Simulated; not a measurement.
**CuH4 (doublet): PBE, revPBE, r2SCAN, PBE0, B3LYP, r2SCAN0 over vertical spin and charge gaps and displaced geometries, def2-SVP**

How well do these functionals follow the top wave-function level for CuH4 (doublet) over vertical spin and charge gaps and displaced geometries?

Method: def2-SVP, all electrons in the functionals; program: unnamed code, Gaussian basis.

Plan: PBE, revPBE, r2SCAN, PBE0, B3LYP, r2SCAN0, at charge 0, doublet; charge 0, quartet; charge 1, singlet; charge 1, triplet; displaced geometry v1; displaced geometry v2 (not every functional at every point).

25 further runs of the same task are left out: 5 for a known fault of the program, 11 that didn't finish, 9 set aside as unsound or not needed.

**1. What is computed**

The geometry is a PBE0/def2-TZVP stationary point (not a proven minimum).

5 atoms, charge 0, spin multiplicity 2.

Atoms are counted from 1 here; the program's logs count them from 0.

Bond lengths: Cu1–H2 1.572 Å, Cu1–H3 1.572 Å, Cu1–H4 1.572 Å, Cu1–H5 1.572 Å. Angles: H2–Cu1–H3 35.7°, H2–Cu1–H4 144.3°, H2–Cu1–H5 180.0°, H3–Cu1–H4 180.0°, H3–Cu1–H5 144.3°, H4–Cu1–H5 35.7°.

No dispersion term is added. B3LYP takes the VWN-RPA correlation.

The geometry shown and the zero of energy belong to the point charge 0, doublet. The yardstick, UCCSD(T), and other wave-function levels (R restricted, U unrestricted, valence and pair active spaces) come from earlier runs.

**2. PBE, charge 0, doublet**

in.yaml

```yaml
crystal:
  periodic: [false, false, false]
  atoms:
    - {symbol: Cu, position_ang: [0.000000, 0.000000, 0.000000]}
    - {symbol: H, position_ang: [0.000000, 0.481552, 1.496401]}
    - {symbol: H, position_ang: [0.000000, -0.481552, 1.496401]}
    - {symbol: H, position_ang: [0.000000, 0.481552, -1.496401]}
    - {symbol: H, position_ang: [0.000000, -0.481552, -1.496401]}
basis:
  gaussian: {orbitals: def2-SVP}
magnetization: {spin_polarized: true, initial_magnetization: 1}
hamiltonian: {xc: {name: PBE}}
output: {orbitals: {seedname: orbitals}}
```

Started as:

```sh
> dft run in.yaml --threads 1 --pin off --events-out ev --progress --plain --max-ram 2393MiB
```

The log of the run:

```text
Functional definition: PBE
  name "PBE"
  cite "Perdew, Burke & Ernzerhof, Phys. Rev. Lett. 77, 3865 (1996) doi:10.1103/PhysRevLett.77.3865"
  parent pbe
  parameter kappa = 0.804
  parameter beta = 0.06672455060314922
  exchange = pbe_x(kappa = kappa, mu = beta*pi^2/3)
  correlation = pbe_c(beta = beta)
616 factors; their error is unknown
mean field evaluation 1: about -44687.8714 eV, gradient 1.7e1 eV
mean field evaluation 2: about -44669.6885 eV, gradient 8.8e1 eV
mean field evaluation 4: about -44689.1818 eV, gradient 1.4e0 eV
mean field evaluation 8: about -44689.1647 eV, gradient 2.5e-3 eV
mean field -44689.16474027 eV, -1642.2965128011 hartree, gradient 2.1e-5 eV, S^2 0.753161; 0 other end points of the search recorded, 0 dependent functions left out
reference -44689.16479487 eV, -1642.2965148075 hartree; 17, 16 occupied and 34, 35 virtual orbitals, 616 factors
Total energy: -44689.16479487 eV, -1642.2965148075 hartree
```

Wall time 1.4 s (1 thread of Arm Neoverse V2, shared host).

From the report: ⟨S²⟩ of the determinant 0.753 (pure doublet: 0.75).

**3. PBE, charge 0, quartet**

Edit in.yaml of step 2 so:

```diff
@@ -10,3 +10,3 @@
   gaussian: {orbitals: def2-SVP}
-magnetization: {spin_polarized: true, initial_magnetization: 1}
+magnetization: {spin_polarized: true, initial_magnetization: 3}
 hamiltonian: {xc: {name: PBE}}
```

Launched as before.

The log of the run (excerpt; [...] marks lines left out):

```text
Functional definition: PBE
  name "PBE"
  cite "Perdew, Burke & Ernzerhof, Phys. Rev. Lett. 77, 3865 (1996) doi:10.1103/PhysRevLett.77.3865"
  parent pbe
[...]
616 factors; their error is unknown
[...]
mean field -44682.77108037 eV, -1642.0615501336 hartree, gradient 1.4e-5 eV, S^2 3.751408; 13 other end points of the search recorded, 0 dependent functions left out
reference -44682.77115301 eV, -1642.0615528029 hartree; 18, 15 occupied and 33, 36 virtual orbitals, 616 factors
Total energy: -44682.77115301 eV, -1642.0615528029 hartree
```

It took 14 s on 1 thread of Arm Neoverse V2, shared host.

From the report: ⟨S²⟩ of the determinant 3.751 (pure quartet: 3.75).

From charge 0, doublet: +147.4 kcal/mol.

**4. PBE, charge 1, singlet**

Edit in.yaml of step 3 so:

```diff
@@ -10,3 +10,3 @@
   gaussian: {orbitals: def2-SVP}
-magnetization: {spin_polarized: true, initial_magnetization: 3}
+total_charge: 1
 hamiltonian: {xc: {name: PBE}}
```

Launched as before.

The log of the run (excerpt; [...] marks lines left out):

```text
Functional definition: PBE
  name "PBE"
  cite "Perdew, Burke & Ernzerhof, Phys. Rev. Lett. 77, 3865 (1996) doi:10.1103/PhysRevLett.77.3865"
  parent pbe
[...]
616 factors; their error is unknown
[...]
mean field -44683.00193456 eV, -1642.0700338684 hartree, gradient 6.7e-6 eV, S^2 0.000000; 0 other end points of the search recorded, 0 dependent functions left out
reference -44683.00200872 eV, -1642.0700365940 hartree; 16, 16 occupied and 35, 35 virtual orbitals, 616 factors
Total energy: -44683.00200872 eV, -1642.0700365940 hartree
```

It took 0.9 s on 1 thread of Arm Neoverse V2, shared host.

From charge 0, doublet: +142.1 kcal/mol.

**5. PBE, charge 1, triplet**

Edit in.yaml of step 4 so:

```diff
@@ -11,2 +11,3 @@
 total_charge: 1
+magnetization: {spin_polarized: true, initial_magnetization: 2}
 hamiltonian: {xc: {name: PBE}}
```

The command is unchanged.

The log of the run (excerpt; [...] marks lines left out):

```text
Functional definition: PBE
  name "PBE"
  cite "Perdew, Burke & Ernzerhof, Phys. Rev. Lett. 77, 3865 (1996) doi:10.1103/PhysRevLett.77.3865"
  parent pbe
[...]
616 factors; their error is unknown
[...]
mean field -44677.90422915 eV, -1641.8826966499 hartree, gradient 3.7e-5 eV, S^2 2.001123; 4 other end points of the search recorded, 0 dependent functions left out
reference -44677.90430775 eV, -1641.8826995387 hartree; 17, 15 occupied and 34, 36 virtual orbitals, 616 factors
Total energy: -44677.90430775 eV, -1641.8826995387 hartree
```

Run time: 6.5 s. Hardware: 1 thread of Arm Neoverse V2, shared host.

From the report: ⟨S²⟩ of the determinant 2.001 (pure triplet: 2.00).

From charge 0, doublet: +259.7 kcal/mol.

**6. PBE, displaced geometry v1**

in.yaml

```yaml
crystal:
  periodic: [false, false, false]
  atoms:
    - {symbol: Cu, position_ang: [0.001602, -0.000058, 0.002451]}
    - {symbol: H, position_ang: [0.000768, 0.465351, 1.487699]}
    - {symbol: H, position_ang: [0.048732, -0.438443, 1.445086]}
    - {symbol: H, position_ang: [-0.054044, 0.461847, -1.517914]}
    - {symbol: H, position_ang: [-0.096429, -0.485078, -1.569403]}
basis:
  gaussian: {orbitals: def2-SVP}
magnetization: {spin_polarized: true, initial_magnetization: 1}
hamiltonian: {xc: {name: PBE}}
output: {orbitals: {seedname: orbitals}}
```

Same command.

The log of the run (excerpt; [...] marks lines left out):

```text
Functional definition: PBE
  name "PBE"
  cite "Perdew, Burke & Ernzerhof, Phys. Rev. Lett. 77, 3865 (1996) doi:10.1103/PhysRevLett.77.3865"
  parent pbe
[...]
616 factors; their error is unknown
[...]
mean field -44689.07198347 eV, -1642.2931040514 hartree, gradient 3.0e-5 eV, S^2 0.753123; 0 other end points of the search recorded, 0 dependent functions left out
reference -44689.07203747 eV, -1642.2931060361 hartree; 17, 16 occupied and 34, 35 virtual orbitals, 616 factors
Total energy: -44689.07203747 eV, -1642.2931060361 hartree
```

Wall time 1.4 s (1 thread of Arm Neoverse V2, shared host).

From the report: ⟨S²⟩ of the determinant 0.753 (pure doublet: 0.75).

From charge 0, doublet: +2.1 kcal/mol.

**7. PBE, displaced geometry v2**

in.yaml

```yaml
crystal:
  periodic: [false, false, false]
  atoms:
    - {symbol: Cu, position_ang: [0.005466, 0.002885, 0.000666]}
    - {symbol: H, position_ang: [-0.159408, 0.492811, 1.508660]}
    - {symbol: H, position_ang: [-0.082788, -0.502717, 1.500480]}
    - {symbol: H, position_ang: [0.000321, 0.405118, -1.474108]}
    - {symbol: H, position_ang: [-0.102738, -0.577119, -1.576991]}
basis:
  gaussian: {orbitals: def2-SVP}
magnetization: {spin_polarized: true, initial_magnetization: 1}
hamiltonian: {xc: {name: PBE}}
output: {orbitals: {seedname: orbitals}}
```

Same command.

The log of the run (excerpt; [...] marks lines left out):

```text
Functional definition: PBE
  name "PBE"
  cite "Perdew, Burke & Ernzerhof, Phys. Rev. Lett. 77, 3865 (1996) doi:10.1103/PhysRevLett.77.3865"
  parent pbe
[...]
616 factors; their error is unknown
[...]
mean field -44689.10989464 eV, -1642.2944972612 hartree, gradient 5.2e-5 eV, S^2 0.753323; 0 other end points of the search recorded, 0 dependent functions left out
reference -44689.10994953 eV, -1642.2944992787 hartree; 17, 16 occupied and 34, 35 virtual orbitals, 616 factors
Total energy: -44689.10994953 eV, -1642.2944992787 hartree
```

It took 1.5 s on 1 thread of Arm Neoverse V2, shared host.

From the report: ⟨S²⟩ of the determinant 0.753 (pure doublet: 0.75).

From charge 0, doublet: +1.3 kcal/mol.

**8. revPBE, charge 0, doublet**

in.yaml

```yaml
crystal:
  periodic: [false, false, false]
  atoms:
    - {symbol: Cu, position_ang: [0.000000, 0.000000, 0.000000]}
    - {symbol: H, position_ang: [0.000000, 0.481552, 1.496401]}
    - {symbol: H, position_ang: [0.000000, -0.481552, 1.496401]}
    - {symbol: H, position_ang: [0.000000, 0.481552, -1.496401]}
    - {symbol: H, position_ang: [0.000000, -0.481552, -1.496401]}
basis:
  gaussian: {orbitals: def2-SVP}
magnetization: {spin_polarized: true, initial_magnetization: 1}
hamiltonian: {xc: {name: revPBE}}
```

Same command.

The log of the run (excerpt; [...] marks lines left out):

```text
Functional definition: revPBE
  name "revPBE"
  cite "Zhang & Yang, Phys. Rev. Lett. 80, 890 (1998) doi:10.1103/PhysRevLett.80.890"
  cite "Perdew, Burke & Ernzerhof, Phys. Rev. Lett. 77, 3865 (1996) doi:10.1103/PhysRevLett.77.3865"
[...]
616 factors; their error is unknown
[...]
mean field -44693.42437119 eV, -1642.4530513502 hartree, gradient 7.1e-5 eV, S^2 0.753619; 0 other end points of the search recorded, 0 dependent functions left out
reference -44693.42443915 eV, -1642.4530538478 hartree; 17, 16 occupied and 34, 35 virtual orbitals, 616 factors
Total energy: -44693.42443915 eV, -1642.4530538478 hartree
```

It took 1.4 s on 1 thread of Arm Neoverse V2, shared host.

From the report: ⟨S²⟩ of the determinant 0.754 (pure doublet: 0.75).

**9. revPBE, charge 1, triplet**

Edit in.yaml of step 8 so:

```diff
@@ -10,3 +10,4 @@
   gaussian: {orbitals: def2-SVP}
-magnetization: {spin_polarized: true, initial_magnetization: 1}
+total_charge: 1
+magnetization: {spin_polarized: true, initial_magnetization: 2}
 hamiltonian: {xc: {name: revPBE}}
```

Same command.

The log of the run (excerpt; [...] marks lines left out):

```text
Functional definition: revPBE
  name "revPBE"
  cite "Zhang & Yang, Phys. Rev. Lett. 80, 890 (1998) doi:10.1103/PhysRevLett.80.890"
  cite "Perdew, Burke & Ernzerhof, Phys. Rev. Lett. 77, 3865 (1996) doi:10.1103/PhysRevLett.77.3865"
[...]
616 factors; their error is unknown
[...]
mean field -44682.26910486 eV, -1642.0431028737 hartree, gradient 3.0e-5 eV, S^2 2.001293; 4 other end points of the search recorded, 0 dependent functions left out
reference -44682.26920292 eV, -1642.0431064776 hartree; 17, 15 occupied and 34, 36 virtual orbitals, 616 factors
Total energy: -44682.26920292 eV, -1642.0431064776 hartree
```

Wall time 8 s (1 thread of Arm Neoverse V2, shared host).

From the report: ⟨S²⟩ of the determinant 2.001 (pure triplet: 2.00).

From charge 0, doublet: +257.2 kcal/mol.

**10. r2SCAN, charge 0, doublet**

Edit in.yaml of step 9 so:

```diff
@@ -10,4 +10,4 @@
   gaussian: {orbitals: def2-SVP}
-total_charge: 1
-magnetization: {spin_polarized: true, initial_magnetization: 2}
-hamiltonian: {xc: {name: revPBE}}
+magnetization: {spin_polarized: true, initial_magnetization: 1}
+hamiltonian: {xc: {name: r2SCAN}}
+output: {forces: true}
```

Same command.

The log of the run:

```text
Functional definition: r2SCAN
  name "r2SCAN"
  cite "Furness, Kaplan, Ning, Perdew & Sun, J. Phys. Chem. Lett. 11, 8208 (2020) doi:10.1021/acs.jpclett.0c02405"
  cite "Furness, Kaplan, Ning, Perdew & Sun, J. Phys. Chem. Lett. 11, 9248 (2020) doi:10.1021/acs.jpclett.0c03077"
  parent r2scan
  parameter k0 = 0.174
  parameter k1 = 0.065
  parameter a1 = 4.9479
  exchange = r2scan_x(k0 = k0, k1 = k1, a1 = a1)
  correlation = r2scan_c
616 factors; their error is unknown
mean field evaluation 1: about -44694.3267 eV, gradient 2.1e1 eV
mean field evaluation 2: about -44666.7576 eV, gradient 1.1e2 eV
mean field evaluation 4: about -44695.9087 eV, gradient 1.2e0 eV
mean field evaluation 8: about -44695.8926 eV, gradient 5.6e-3 eV
mean field -44695.89264127 eV, -1642.5437586024 hartree, gradient 7.8e-5 eV, S^2 0.756912; 0 other end points of the search recorded, 0 dependent functions left out
the calculation of the forces begins
reference -44695.89266384 eV, -1642.5437594320 hartree; 17, 16 occupied and 34, 35 virtual orbitals, 616 factors
Total energy: -44695.89266384 eV, -1642.5437594320 hartree
Atom 0 at     0.000000     0.000000     0.000000 Å, force    -0.000000    -0.000000     0.000000 eV/Å
Atom 1 at     0.000000     0.481552     1.496401 Å, force    -0.000000     0.249724    -0.110265 eV/Å
Atom 2 at     0.000000    -0.481552     1.496401 Å, force     0.000000    -0.249724    -0.110265 eV/Å
Atom 3 at     0.000000     0.481552    -1.496401 Å, force     0.000000     0.249724     0.110265 eV/Å
Atom 4 at     0.000000    -0.481552    -1.496401 Å, force    -0.000000    -0.249724     0.110265 eV/Å
Dipole moment:     0.000000    -0.000000     0.000000 e Å
```

Wall time 3.6 s (1 thread of Arm Neoverse V2, shared host).

From the report: ⟨S²⟩ of the determinant 0.757 (pure doublet: 0.75).

**11. r2SCAN, charge 0, quartet**

Edit in.yaml of step 10 so:

```diff
@@ -10,3 +10,3 @@
   gaussian: {orbitals: def2-SVP}
-magnetization: {spin_polarized: true, initial_magnetization: 1}
+magnetization: {spin_polarized: true, initial_magnetization: 3}
 hamiltonian: {xc: {name: r2SCAN}}
```

Launched as before.

The log of the run:

```text
Functional definition: r2SCAN
  name "r2SCAN"
  cite "Furness, Kaplan, Ning, Perdew & Sun, J. Phys. Chem. Lett. 11, 8208 (2020) doi:10.1021/acs.jpclett.0c02405"
  cite "Furness, Kaplan, Ning, Perdew & Sun, J. Phys. Chem. Lett. 11, 9248 (2020) doi:10.1021/acs.jpclett.0c03077"
  parent r2scan
  parameter k0 = 0.174
  parameter k1 = 0.065
  parameter a1 = 4.9479
  exchange = r2scan_x(k0 = k0, k1 = k1, a1 = a1)
  correlation = r2scan_c
616 factors; their error is unknown
mean field evaluation 1: about -44688.9151 eV, gradient 1.4e1 eV
mean field evaluation 2: about -44686.5501 eV, gradient 3.1e1 eV
mean field evaluation 4: about -44689.7661 eV, gradient 8.4e-1 eV
mean field evaluation 8: about -44689.7524 eV, gradient 3.1e-2 eV
mean field evaluation 16: about -44689.7524 eV, gradient 2.5e-5 eV
mean field evaluation 32: about -44688.8820 eV, gradient 3.8e-2 eV
mean field evaluation 64: about -44689.1943 eV, gradient 1.3e-2 eV
mean field evaluation 96: about -44688.2838 eV, gradient 7.5e-1 eV
mean field -44689.75244416 eV, -1642.3181105207 hartree, gradient 2.4e-5 eV, S^2 3.753250; 15 other end points of the search recorded, 0 dependent functions left out
the calculation of the forces begins
reference -44689.75248287 eV, -1642.3181119433 hartree; 18, 15 occupied and 33, 36 virtual orbitals, 616 factors
Total energy: -44689.75248287 eV, -1642.3181119433 hartree
Atom 0 at     0.000000     0.000000     0.000000 Å, force    -0.000000    -0.000000     0.000000 eV/Å
Atom 1 at     0.000000     0.481552     1.496401 Å, force     0.000000    -0.905905     1.956369 eV/Å
Atom 2 at     0.000000    -0.481552     1.496401 Å, force     0.000000     0.905905     1.956369 eV/Å
Atom 3 at     0.000000     0.481552    -1.496401 Å, force     0.000000    -0.905905    -1.956369 eV/Å
Atom 4 at     0.000000    -0.481552    -1.496401 Å, force     0.000000     0.905905    -1.956369 eV/Å
Dipole moment:     0.000000    -0.000000    -0.000000 e Å
```

Wall time 30 s (1 thread of Arm Neoverse V2, shared host).

From the report: ⟨S²⟩ of the determinant 3.753 (pure quartet: 3.75).

From charge 0, doublet: +141.6 kcal/mol.

**12. r2SCAN, charge 1, singlet**

Edit in.yaml of step 11 so:

```diff
@@ -10,4 +10,3 @@
   gaussian: {orbitals: def2-SVP}
-magnetization: {spin_polarized: true, initial_magnetization: 3}
+total_charge: 1
 hamiltonian: {xc: {name: r2SCAN}}
-output: {forces: true}
```

Same command.

The log of the run (excerpt; [...] marks lines left out):

```text
Functional definition: r2SCAN
  name "r2SCAN"
  cite "Furness, Kaplan, Ning, Perdew & Sun, J. Phys. Chem. Lett. 11, 8208 (2020) doi:10.1021/acs.jpclett.0c02405"
  cite "Furness, Kaplan, Ning, Perdew & Sun, J. Phys. Chem. Lett. 11, 9248 (2020) doi:10.1021/acs.jpclett.0c03077"
  parent r2scan
[...]
616 factors; their error is unknown
[...]
mean field -44689.66288912 eV, -1642.3148194336 hartree, gradient 1.3e-5 eV, S^2 0.000000; 0 other end points of the search recorded, 0 dependent functions left out
reference -44689.66292425 eV, -1642.3148207246 hartree; 16, 16 occupied and 35, 35 virtual orbitals, 616 factors
Total energy: -44689.66292425 eV, -1642.3148207246 hartree
```

Wall time 1.8 s (1 thread of Arm Neoverse V2, shared host).

From charge 0, doublet: +143.7 kcal/mol.

**13. r2SCAN, charge 1, triplet**

Edit in.yaml of step 12 so:

```diff
@@ -11,2 +11,3 @@
 total_charge: 1
+magnetization: {spin_polarized: true, initial_magnetization: 2}
 hamiltonian: {xc: {name: r2SCAN}}
```

Launched as before.

The log of the run (excerpt; [...] marks lines left out):

```text
Functional definition: r2SCAN
  name "r2SCAN"
  cite "Furness, Kaplan, Ning, Perdew & Sun, J. Phys. Chem. Lett. 11, 8208 (2020) doi:10.1021/acs.jpclett.0c02405"
  cite "Furness, Kaplan, Ning, Perdew & Sun, J. Phys. Chem. Lett. 11, 9248 (2020) doi:10.1021/acs.jpclett.0c03077"
  parent r2scan
[...]
616 factors; their error is unknown
[...]
mean field -44684.86563627 eV, -1642.1385236433 hartree, gradient 3.2e-5 eV, S^2 2.002563; 5 other end points of the search recorded, 0 dependent functions left out
reference -44684.86568307 eV, -1642.1385253631 hartree; 17, 15 occupied and 34, 36 virtual orbitals, 616 factors
Total energy: -44684.86568307 eV, -1642.1385253631 hartree
```

It took 14 s on 1 thread of Arm Neoverse V2, shared host.

From the report: ⟨S²⟩ of the determinant 2.003 (pure triplet: 2.00).

From charge 0, doublet: +254.3 kcal/mol.

**14. r2SCAN, displaced geometry v1**

in.yaml

```yaml
crystal:
  periodic: [false, false, false]
  atoms:
    - {symbol: Cu, position_ang: [0.001602, -0.000058, 0.002451]}
    - {symbol: H, position_ang: [0.000768, 0.465351, 1.487699]}
    - {symbol: H, position_ang: [0.048732, -0.438443, 1.445086]}
    - {symbol: H, position_ang: [-0.054044, 0.461847, -1.517914]}
    - {symbol: H, position_ang: [-0.096429, -0.485078, -1.569403]}
basis:
  gaussian: {orbitals: def2-SVP}
magnetization: {spin_polarized: true, initial_magnetization: 1}
hamiltonian: {xc: {name: r2SCAN}}
```

The command is unchanged.

The log of the run (excerpt; [...] marks lines left out):

```text
Functional definition: r2SCAN
  name "r2SCAN"
  cite "Furness, Kaplan, Ning, Perdew & Sun, J. Phys. Chem. Lett. 11, 8208 (2020) doi:10.1021/acs.jpclett.0c02405"
  cite "Furness, Kaplan, Ning, Perdew & Sun, J. Phys. Chem. Lett. 11, 9248 (2020) doi:10.1021/acs.jpclett.0c03077"
  parent r2scan
[...]
616 factors; their error is unknown
[...]
mean field -44695.81062960 eV, -1642.5407447294 hartree, gradient 2.7e-5 eV, S^2 0.757097; 0 other end points of the search recorded, 0 dependent functions left out
reference -44695.81065181 eV, -1642.5407455455 hartree; 17, 16 occupied and 34, 35 virtual orbitals, 616 factors
Total energy: -44695.81065181 eV, -1642.5407455455 hartree
```

It took 3.5 s on 1 thread of Arm Neoverse V2, shared host.

From the report: ⟨S²⟩ of the determinant 0.757 (pure doublet: 0.75).

From charge 0, doublet: +1.9 kcal/mol.

**15. r2SCAN, displaced geometry v2**

in.yaml

```yaml
crystal:
  periodic: [false, false, false]
  atoms:
    - {symbol: Cu, position_ang: [0.005466, 0.002885, 0.000666]}
    - {symbol: H, position_ang: [-0.159408, 0.492811, 1.508660]}
    - {symbol: H, position_ang: [-0.082788, -0.502717, 1.500480]}
    - {symbol: H, position_ang: [0.000321, 0.405118, -1.474108]}
    - {symbol: H, position_ang: [-0.102738, -0.577119, -1.576991]}
basis:
  gaussian: {orbitals: def2-SVP}
magnetization: {spin_polarized: true, initial_magnetization: 1}
hamiltonian: {xc: {name: r2SCAN}}
output: {forces: true}
```

Same command.

The log of the run:

```text
Functional definition: r2SCAN
  name "r2SCAN"
  cite "Furness, Kaplan, Ning, Perdew & Sun, J. Phys. Chem. Lett. 11, 8208 (2020) doi:10.1021/acs.jpclett.0c02405"
  cite "Furness, Kaplan, Ning, Perdew & Sun, J. Phys. Chem. Lett. 11, 9248 (2020) doi:10.1021/acs.jpclett.0c03077"
  parent r2scan
  parameter k0 = 0.174
  parameter k1 = 0.065
  parameter a1 = 4.9479
  exchange = r2scan_x(k0 = k0, k1 = k1, a1 = a1)
  correlation = r2scan_c
616 factors; their error is unknown
mean field evaluation 1: about -44694.2128 eV, gradient 2.1e1 eV
mean field evaluation 2: about -44640.0090 eV, gradient 1.5e2 eV
mean field evaluation 4: about -44695.8279 eV, gradient 1.5e0 eV
mean field evaluation 8: about -44695.8395 eV, gradient 1.3e-1 eV
mean field evaluation 16: about -44695.8144 eV, gradient 1.1e-4 eV
mean field -44695.81437872 eV, -1642.5408825068 hartree, gradient 3.2e-5 eV, S^2 0.757103; 0 other end points of the search recorded, 0 dependent functions left out
the calculation of the forces begins
reference -44695.81440152 eV, -1642.5408833449 hartree; 17, 16 occupied and 34, 35 virtual orbitals, 616 factors
Total energy: -44695.81440152 eV, -1642.5408833449 hartree
Atom 0 at     0.005466     0.002885     0.000666 Å, force    -0.270261    -0.120003     0.037648 eV/Å
Atom 1 at    -0.159408     0.492811     1.508660 Å, force     0.213987    -0.165683    -0.433846 eV/Å
Atom 2 at    -0.082788    -0.502717     1.500480 Å, force    -0.077332    -0.038447    -0.053284 eV/Å
Atom 3 at     0.000321     0.405118    -1.474108 Å, force    -0.061704     0.098973    -0.368942 eV/Å
Atom 4 at    -0.102738    -0.577119    -1.576991 Å, force     0.195310     0.225160     0.818424 eV/Å
Dipole moment:     0.034589    -0.031244     0.005388 e Å
```

It took 4 s on 1 thread of Arm Neoverse V2, shared host.

From the report: ⟨S²⟩ of the determinant 0.757 (pure doublet: 0.75).

From charge 0, doublet: +1.8 kcal/mol.

[end of part 1 of 3]
